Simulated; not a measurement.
# C5H11F3Si: a spread of methods and bases, part 2 of 2

Gaussian basis; the settings change from run to run.

**7. r2SCAN0/def2-SVPD**

Options: charge +1, multiplicity 2, a point charge of 1.00 e beside it, D3(BJ) with three-body dispersion.

File in.yaml:

```yaml
crystal:
  periodic: [false, false, false]
  atoms:
    - {symbol: C, position_ang: [0.149412, -1.054258, -1.230500]}
    - {symbol: C, position_ang: [0.392852, -0.358360, 0.106058]}
    - {symbol: C, position_ang: [1.868471, -0.495432, 0.476607]}
    - {symbol: C, position_ang: [-0.455326, -1.017374, 1.190578]}
    - {symbol: C, position_ang: [0.068290, 1.144021, 0.001846]}
    - {symbol: Si, position_ang: [-1.631463, 1.701351, -0.421630]}
    - {symbol: F, position_ang: [-2.133944, 1.195894, -1.832876]}
    - {symbol: F, position_ang: [-1.668485, 3.281278, -0.468777]}
    - {symbol: F, position_ang: [-2.725787, 1.255652, 0.628783]}
    - {symbol: H, position_ang: [0.731726, -0.588536, -2.030355]}
    - {symbol: H, position_ang: [-0.902719, -1.022773, -1.522495]}
    - {symbol: H, position_ang: [0.445892, -2.104483, -1.169518]}
    - {symbol: H, position_ang: [2.080687, -0.012206, 1.434290]}
    - {symbol: H, position_ang: [2.149225, -1.548544, 0.562009]}
    - {symbol: H, position_ang: [2.509191, -0.037159, -0.281782]}
    - {symbol: H, position_ang: [-1.520914, -0.986600, 0.951841]}
    - {symbol: H, position_ang: [-0.315611, -0.523803, 2.156282]}
    - {symbol: H, position_ang: [-0.171652, -2.066414, 1.307327]}
    - {symbol: H, position_ang: [0.311919, 1.637486, 0.951838]}
    - {symbol: H, position_ang: [0.726634, 1.609659, -0.743125]}
basis:
  gaussian: {orbitals: def2-SVPD, point_charges: [{charge: 1.00, position_ang: [6.812, -0.944, 0.012]}]}
total_charge: 1
magnetization: {spin_polarized: true, initial_magnetization: 1}
hamiltonian: {xc: {name: r2SCAN0}, dispersion: d3bjatm}
```

The run is started by

```console
dft run in.yaml --threads 4 --pin off --events-out ev --progress --plain --max-ram 41984MiB --backend cuda --devices 0, --max-vram 37GiB
```

The log of the run, cut to the lines that bear on the results:

```text
Functional definition: r2SCAN0
  name "r2SCAN0"
  cite "Bursch, Neugebauer, Ehlert & Grimme, J. Chem. Phys. 156, 134105 (2022) doi:10.1063/5.0086040"
  cite "Furness, Kaplan, Ning, Perdew & Sun, J. Phys. Chem. Lett. 11, 8208 (2020) doi:10.1021/acs.jpclett.0c02405"
  cite "Furness, Kaplan, Ning, Perdew & Sun, J. Phys. Chem. Lett. 11, 9248 (2020) doi:10.1021/acs.jpclett.0c03077"
  parent r2scan
[...]
2349 factors; their error is unknown
[...]
mean field -21364.66335330 eV, -785.1368967447 hartree, gradient 1.5e-5 eV, S^2 0.754192; 6 other end points of the search recorded, 0 dependent functions left out
reference -21364.66337214 eV, -785.1368974374 hartree; 41, 40 occupied and 240, 241 virtual orbitals, 2349 factors
Total energy: -21364.84301781 eV, -785.1434992936 hartree
```

Run time: 10 s. Hardware: 1 × H100 (card shared with other runs) with 4 threads of AMD EPYC 7R13, shared host.

⟨S²⟩ 0.754.

**8. HF/cc-pVTZ**

in.yaml: that of step 7 with these lines changed.

```diff
@@ -24,5 +24,3 @@
 basis:
-  gaussian: {orbitals: def2-SVPD, point_charges: [{charge: 1.00, position_ang: [6.812, -0.944, 0.012]}]}
-total_charge: 1
-magnetization: {spin_polarized: true, initial_magnetization: 1}
-hamiltonian: {xc: {name: r2SCAN0}, dispersion: d3bjatm}
+  gaussian: {orbitals: cc-pVTZ}
+hamiltonian: {xc: {name: HF}}
```

The command is unchanged.

The log of the run:

```text
Functional definition: HF
  name "HF"
  cite "Fock, Z. Phys. 61, 126 (1930) doi:10.1007/BF01340294"
  parent pbe
  exchange = exact_x
  correlation = 0
2655 factors; their error is unknown
mean field evaluation 1: about -21311.3115 eV, gradient 5.5e1 eV
mean field evaluation 2: about -21316.6092 eV, gradient 2.8e1 eV
mean field evaluation 4: about -21317.8922 eV, gradient 1.2e0 eV
mean field evaluation 8: about -21318.1794 eV, gradient 4.9e-1 eV
mean field -21318.17968591 eV, -783.4286534762 hartree, gradient 1.2e-5 eV, S^2 0.000000; 0 other end points of the search recorded, 0 dependent functions left out
reference -21318.17968591 eV, -783.4286534762 hartree; 41, 41 occupied and 387, 387 virtual orbitals, 2655 factors
Total energy: -21318.17968591 eV, -783.4286534762 hartree
```

Wall time 2.5 s (1 × H100 (card shared with other runs) with 4 threads of AMD EPYC 7R13, shared host).

**9. SPW92/6-31G***

Set apart from the defaults: high accuracy, the search for lower states set to off.

in.yaml: that of step 8 with these lines changed.

```diff
@@ -24,3 +24,6 @@
 basis:
-  gaussian: {orbitals: cc-pVTZ}
-hamiltonian: {xc: {name: HF}}
+  gaussian: {orbitals: "6-31G*"}
+hamiltonian: {xc: {name: SPW92}}
+accuracy: high
+scf: {lower_state_search: off}
+output: {forces: true}
```

The run is started by

```console
dft run in.yaml --threads 4 --pin off --events-out ev --progress --plain --max-ram 41984MiB --backend cpu
```

The log of the run, cut to the lines that bear on the results:

```text
Functional definition: SPW92
  name "SPW92"
  cite "Dirac, Proc. Camb. Phil. Soc. 26, 376 (1930) doi:10.1017/S0305004100016108"
  cite "Slater, Phys. Rev. 81, 385 (1951) doi:10.1103/PhysRev.81.385"
  cite "Perdew & Wang, Phys. Rev. B 45, 13244 (1992) doi:10.1103/PhysRevB.45.13244"
[...]
3865 factors; integrals over basis functions are off by at most 1.2e-8 eV
[...]
mean field -21263.95296919 eV, -781.4358583926 hartree, gradient 1.7e-8 eV, S^2 0.000000; 0 other end points of the search recorded, 0 dependent functions left out
[...]
reference -21263.95297309 eV, -781.4358585361 hartree; 41, 41 occupied and 120, 120 virtual orbitals, 3865 factors
Total energy: -21263.95297309 eV, -781.4358585361 hartree
Atom 0 at     0.149412    -1.054258    -1.230500 Å, force     0.077597     0.299915     0.530501 eV/Å
[...]
Atom 12 at     2.080687    -0.012206     1.434290 Å, force     0.080216     0.200773     0.399952 eV/Å
Atom 13 at     2.149225    -1.548544     0.562009 Å, force     0.101771    -0.440448     0.031753 eV/Å
Atom 14 at     2.509191    -0.037159    -0.281782 Å, force     0.260366     0.190244    -0.320541 eV/Å
Atom 15 at    -1.520914    -0.986600     0.951841 Å, force    -0.474403     0.081051    -0.122824 eV/Å
Atom 16 at    -0.315611    -0.523803     2.156282 Å, force     0.067427     0.212972     0.395247 eV/Å
Atom 17 at    -0.171652    -2.066414     1.307327 Å, force     0.121541    -0.433455     0.044384 eV/Å
Atom 18 at     0.311919     1.637486     0.951838 Å, force     0.112169     0.177384     0.385447 eV/Å
Atom 19 at     0.726634     1.609659    -0.743125 Å, force     0.278993     0.166434    -0.295495 eV/Å
Dipole moment:     0.470835    -0.232193     0.118844 e Å
Checks for a lower state left out: stability, starts, cluster_reference, orbital_swaps, neighbouring_geometries, increment
```

Wall time 13 s (4 threads of AMD EPYC 7R13, shared host).

Largest force 0.619 eV/Å, dipole 2.59 D.

**10. SPW92/def2-TZVPD**

This run has atoms shaken by 0.03 Å.

File in.yaml:

```yaml
crystal:
  periodic: [false, false, false]
  atoms:
    - {symbol: C, position_ang: [0.098242, -0.965939, -1.234687]}
    - {symbol: C, position_ang: [0.410818, -0.362410, 0.107056]}
    - {symbol: C, position_ang: [1.841426, -0.438236, 0.469211]}
    - {symbol: C, position_ang: [-0.468480, -1.040495, 1.195417]}
    - {symbol: C, position_ang: [0.064775, 1.084013, -0.022260]}
    - {symbol: Si, position_ang: [-1.648378, 1.689279, -0.499704]}
    - {symbol: F, position_ang: [-2.094067, 1.155992, -1.810943]}
    - {symbol: F, position_ang: [-1.608405, 3.279173, -0.514486]}
    - {symbol: F, position_ang: [-2.786283, 1.267680, 0.622096]}
    - {symbol: H, position_ang: [0.717443, -0.595846, -2.048142]}
    - {symbol: H, position_ang: [-0.850918, -1.055664, -1.521293]}
    - {symbol: H, position_ang: [0.460300, -2.102996, -1.180598]}
    - {symbol: H, position_ang: [2.080684, -0.072264, 1.442394]}
    - {symbol: H, position_ang: [2.097377, -1.559179, 0.566780]}
    - {symbol: H, position_ang: [2.546551, -0.073698, -0.300811]}
    - {symbol: H, position_ang: [-1.563907, -0.989776, 0.919704]}
    - {symbol: H, position_ang: [-0.351675, -0.553592, 2.127908]}
    - {symbol: H, position_ang: [-0.220442, -2.082270, 1.330396]}
    - {symbol: H, position_ang: [0.325958, 1.619449, 0.909708]}
    - {symbol: H, position_ang: [0.756830, 1.662826, -0.744703]}
basis:
  gaussian: {orbitals: def2-TZVPD}
hamiltonian: {xc: {name: SPW92}}
output: {forces: true}
```

The run is started by

```console
dft run in.yaml --threads 4 --pin off --events-out ev --progress --plain --max-ram 41984MiB --backend cuda --devices 0, --max-vram 37GiB
```

The log of the run, cut to the lines that bear on the results:

```text
Functional definition: SPW92
  name "SPW92"
  cite "Dirac, Proc. Camb. Phil. Soc. 26, 376 (1930) doi:10.1017/S0305004100016108"
  cite "Slater, Phys. Rev. 81, 385 (1951) doi:10.1103/PhysRev.81.385"
  cite "Perdew & Wang, Phys. Rev. B 45, 13244 (1992) doi:10.1103/PhysRevB.45.13244"
[...]
2297 factors; their error is unknown
[...]
mean field -21270.41044003 eV, -781.6731660692 hartree, gradient 2.2e-5 eV, S^2 0.000000; 0 other end points of the search recorded, 0 dependent functions left out
[...]
reference -21270.41051058 eV, -781.6731686617 hartree; 41, 41 occupied and 406, 406 virtual orbitals, 2297 factors
Total energy: -21270.41051058 eV, -781.6731686617 hartree
Atom 0 at     0.098242    -0.965939    -1.234687 Å, force     5.497587    -3.406092     1.406032 eV/Å
Atom 1 at     0.410818    -0.362410     0.107056 Å, force    -1.624935     0.124202    -0.147255 eV/Å
[...]
Atom 10 at    -0.850918    -1.055664    -1.521293 Å, force    -4.428065     0.138788    -1.004231 eV/Å
Atom 11 at     0.460300    -2.102996    -1.180598 Å, force    -0.598409     1.716211    -0.084630 eV/Å
Atom 12 at     2.080684    -0.072264     1.442394 Å, force     0.124406     0.880730     0.963062 eV/Å
Atom 13 at     2.097377    -1.559179     0.566780 Å, force    -0.146147     1.045819    -0.187103 eV/Å
Atom 14 at     2.546551    -0.073698    -0.300811 Å, force    -0.235886     0.292463     0.112740 eV/Å
Atom 15 at    -1.563907    -0.989776     0.919704 Å, force     0.760293     0.036241     0.156464 eV/Å
Atom 16 at    -0.351675    -0.553592     2.127908 Å, force     0.175009     0.774862     1.374376 eV/Å
Atom 17 at    -0.220442    -2.082270     1.330396 Å, force     0.314741    -0.733262    -0.076680 eV/Å
Atom 18 at     0.325958     1.619449     0.909708 Å, force    -0.241113     0.043916     0.287380 eV/Å
Atom 19 at     0.756830     1.662826    -0.744703 Å, force    -0.658215    -0.950102     0.428717 eV/Å
Dipole moment:     0.449445    -0.239575    -0.011737 e Å
```

It took 5.5 s on 1 × H100 (card shared with other runs) with 4 threads of AMD EPYC 7R13, shared host.

Largest force 6.618 eV/Å, dipole 2.45 D.

**11. The runs in one table**

```tsv
level	charge	multiplicity	geometry	functions	energy (eV)	time
r2SCANh/def2-TZVPP	0	1	relaxed	444	-21397.685	4.3 s
revPBE/ANO-RCC-VTZP	0	1	relaxed, point charge	428	-21425.110	9.1 s
B97M-V/def2-mTZVP	0	1	relaxed	207	-21399.326	9.5 s
PBE/def2-mTZVP	0	1	relaxed	207	-21384.407	5.5 s
LC-wPBE/def2-mTZVPP	0	1	scaled, point charge	249	-21416.677	14 s
r2SCAN0/def2-SVPD	1	2	relaxed, point charge	281	-21364.843	10 s
HF/cc-pVTZ	0	1	relaxed	428	-21318.180	2.5 s
SPW92/6-31G*	0	1	relaxed	161	-21263.953	13 s
SPW92/def2-TZVPD	0	1	shaken	447	-21270.411	5.5 s
```

**12. What came out**

What follows sums up all 2 parts.

| quantity | value |
| --- | --- |
| runs | 9 |
| quickest | HF/cc-pVTZ, 2.5 s |
| slowest | LC-wPBE/def2-mTZVPP, 14 s |
| spread of total energies, same state and geometry | 135.4 eV |
| dipole, same state and geometry | 2.59 to 2.69 D |

**Reading.** Run time spans a factor of 5, from HF/cc-pVTZ to LC-wPBE/def2-mTZVPP. The jobs differ in tasks and options as well as level. Total energies at one charge and spin differ by 135 eV between levels, so only differences within one level mean anything. At the PBE0-D4/def2-TZVP geometry and in the same state, the sound runs without point charges leave forces up to 1.10 eV/Å (PBE/def2-mTZVP), against 6.6 eV/Å where the atoms were moved. At that geometry and state the dipole changes by 4 % between the lowest and highest value.
